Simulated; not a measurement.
# SiRu (P2_13): relaxation of the ions in Python

Where do the atoms of SiRu (P2_13) settle in the given cell? The task is a relaxation of the ions, for SiRu (P2_13).

All numbers are computed with the Python package of the program. Level of theory: DFT LDA, plane waves, PAW.

## Step 1: The system

It takes space group P2_13 (No. 198, cubic). Conventional cell: a = 4.709 Å, b = 4.709 Å, c = 4.709 Å, α = 90.00°, β = 90.00°, γ = 90.00°. Si (site symmetry 3) is surrounded by 7 Ru at 2.38 to 2.70 Å. Ru (site symmetry 3) has 7 Si at 2.38 to 2.70 Å as nearest neighbours.

The script holds or builds the structure itself.

## Step 2: Script

relax.py reads:

```python
# -*- coding: utf-8 -*-
"""Relax the ions of SiRu at fixed cell."""

import dft as az
from ase import Atoms
from ase.neighborlist import neighbor_list
import numpy as np

XC = "LDA"
KSPACING = 0.42
TOLERANCE = 1e-07
FORCE_TOL = 0.005

vectors = np.array([
    [4.708595, 0.0, 0.0],
    [0.0, 4.708595, 0.0],
    [0.0, 0.0, 4.708595],
])
cell = (
    az.Lattice.of(vectors)
    .atom("Si", (0.162422, 0.337578, 0.662422))
    .atom("Si", (0.337578, 0.662422, 0.162422))
    .atom("Si", (0.662422, 0.162422, 0.337578))
    .atom("Si", (0.837578, 0.837578, 0.837578))
    .atom("Ru", (0.870594, 0.629406, 0.370594))
    .atom("Ru", (0.629406, 0.370594, 0.870594))
    .atom("Ru", (0.370594, 0.870594, 0.629406))
    .atom("Ru", (0.129406, 0.129406, 0.129406))
)
# push one atom off its site

calculation = (
    cell.move(7, to=(0.129406, 0.129406, 0.161262)).fix(0).calculation()
    .functional(XC)
    .kpoints(spacing=KSPACING)
    .occupations(az.OccupationsMethod.FERMI_DIRAC)
    .scf(tolerance=TOLERANCE)
    .relax(force_tolerance=FORCE_TOL)
    .band_table()
)
steps = []


def collect(event):
    if event["event"] == "relax_step":
        steps.append(event["data"])


outcome = calculation.session().plan().execute(on_event=collect)
r = outcome.report
for s in steps:
    flag = "" if s["accepted"] else "  (rejected)"
    print("step %2d  E = %.5f eV  largest force component = %.4f eV/A%s" % (s["step"], s["lagrangian_ev"], s["allowed_force_max_ev_ang"], flag))

first, last = steps[0], steps[-1]
symbols = [site.symbol for site in outcome.lattice.sites]
print(f"energy gained {first['lagrangian_ev'] - last['lagrangian_ev']:.4f} eV in {len(steps) - 1} steps")

final = Atoms(symbols, positions=last["positions_ang"], cell=outcome.lattice.cell_ang, pbc=True)
i, j, d = neighbor_list("ijd", final, 4.5)
print("neighbours within 1.15 times the shortest distance of each atom (A)")
for atom in range(len(final)):
    near = [m for m in np.argsort(d) if i[m] == atom]
    shell = [m for m in near if d[m] < 1.15 * d[near[0]]]
    print(f"{symbols[atom]}{atom} ({len(shell)}):", ", ".join(f"{symbols[j[m]]} {d[m]:.3f}" for m in shell))

moved = np.linalg.norm(np.array(last["positions_ang"]) - np.array(first["positions_ang"]), axis=1)
print("displacement by atom (A):", " ".join(f"{s}:{d:.3f}" for s, d in zip(symbols, moved)))

print("atom   start x y z (A)              end x y z (A)")
for symbol, a, b in zip(symbols, first["positions_ang"], last["positions_ang"]):
    print(f"{symbol:3s}", " ".join(f"{v:8.4f}" for v in a), "  ", " ".join(f"{v:8.4f}" for v in b))

n_atoms = len(r["lattice"]["sites"])
print("F =", round(r["free_energy_ev"], 4), "eV for", n_atoms, "atoms")
print("E(sigma -> 0) =", round(r["energy_sigma0_ev"], 4), "eV, TS =", round(r["entropy_ts_ev"], 5), "eV")
print("closed by", r["closed_by"], "after", r["n_iterations"], "iterations")

edges = r.get("band_edges_ev")
if edges:
    print(f"band edges on the mesh: {edges[0]:.3f} and {edges[1]:.3f} eV, gap {edges[1] - edges[0]:.3f} eV")
else:
    print("no band edges reported (a metal, or a gap too narrow for this smearing); Fermi level", round(r["fermi_energy_ev"], 3), "eV")
```

## Step 3: Running it

Run with:

```bash
$ python relax.py
```

The log of the run:

```text
DeckWarning: basis.ecutwfc = 420 eV, auto-derived from the records' recommended cutoffs: set by Si (normal level)
step  1  E = -25473.11501 eV  largest force component = 2.3469 eV/A
step  2  E = -25473.27405 eV  largest force component = 0.5347 eV/A
step  3  E = -25473.30118 eV  largest force component = 0.0145 eV/A
step  4  E = -25473.30131 eV  largest force component = 0.0011 eV/A
energy gained 0.1863 eV in 3 steps
neighbours within 1.15 times the shortest distance of each atom (A)
Si0 (7): Ru 2.373, Ru 2.407, Ru 2.408, Ru 2.408, Ru 2.707, Ru 2.708, Ru 2.708
Si1 (7): Ru 2.373, Ru 2.408, Ru 2.408, Ru 2.408, Ru 2.708, Ru 2.708, Ru 2.708
Si2 (7): Ru 2.373, Ru 2.408, Ru 2.408, Ru 2.408, Ru 2.708, Ru 2.708, Ru 2.708
Si3 (7): Ru 2.373, Ru 2.408, Ru 2.408, Ru 2.408, Ru 2.708, Ru 2.708, Ru 2.708
Ru4 (7): Si 2.373, Si 2.408, Si 2.408, Si 2.408, Si 2.708, Si 2.708, Si 2.708
Ru5 (7): Si 2.373, Si 2.408, Si 2.408, Si 2.408, Si 2.708, Si 2.708, Si 2.708
Ru6 (7): Si 2.373, Si 2.407, Si 2.408, Si 2.408, Si 2.708, Si 2.708, Si 2.708
Ru7 (7): Si 2.373, Si 2.408, Si 2.408, Si 2.408, Si 2.707, Si 2.708, Si 2.708
displacement by atom (A): Si:0.000 Si:0.005 Si:0.005 Si:0.005 Ru:0.007 Ru:0.012 Ru:0.011 Ru:0.157
atom   start x y z (A)              end x y z (A)
Si    0.7648   1.5895   3.1191      0.7648   1.5895   3.1191
Si    1.5895   3.1191   0.7648      1.5857   3.1230   0.7650
Si    3.1191   0.7648   1.5895      3.1189   0.7687   1.5863
Si    3.9438   3.9438   3.9438      3.9400   3.9440   3.9406
Ru    4.0993   2.9636   1.7450      4.1030   2.9600   1.7492
Ru    2.9636   1.7450   4.0993      2.9559   1.7527   4.1035
Ru    1.7450   4.0993   2.9636      1.7487   4.1070   2.9564
Ru    0.6093   0.6093   0.7593      0.6017   0.6057   0.6021
F = -25473.3013 eV for 8 atoms
E(sigma -> 0) = -25473.2592 eV, TS = 0.08432 eV
closed by deck_thresholds after 6 iterations
no band edges reported (a metal, or a gap too narrow for this smearing); Fermi level 17.941 eV
```

(Warnings from the package without file and line.)

It took 67 s on 1 thread of Arm Neoverse V1, shared host; peak memory 0.5 GiB.

## Step 4: What the engine kept of the run

The report of the run holds:

```tsv
item	value
SCF cycles in all	26
k-points solved	36
plane waves	2007
bands	48
valence electrons	80
free energy (eV)	-25473.30131
Fermi level (eV)	17.941
lowest empty less highest filled level on the mesh, by band count (eV)	0.222
```

## Step 5: Path of the relaxation

Relaxation path:

```
step  E - E(step 1) (eV/cell)  largest force component (eV/Å)
   1                   0.0000                          2.3469
   2                  -0.1590                          0.5347
   3                  -0.1862                          0.0145
   4                  -0.1863                          0.0011
```

Step 1 is the start.

## Step 6: Summary of results

```
                    quantity                                value
                 free energy  -25473.3013 eV (-3184.1627 eV/atom)
     moves of the relaxation                                    3
               energy gained                        23.3 meV/atom
last largest force component                          0.0011 eV/Å
```

In words: After 3 moves the largest shift is 0.157 Å, of atom 8 (Ru). The script had first distorted the structure, so the gain undoes that, in part or whole. Within 0.02 Å the atoms end in space group P2_13, from P1 at the start. Caveats:
- Spin is left out of this run.
- With fixed filling the reported Fermi level is the top filled level among the k-points of the SCF.
- An absolute Fermi energy rests on an arbitrary zero of the periodic potential and has no direct meaning.
- Energies along a relaxation are free energies. A last row that repeats the one before re-solves the same geometry more tightly.
- An opening on this mesh may only mean that it misses a point where bands touch.
- This cell is a computed structure, which may not be the phase found in nature.
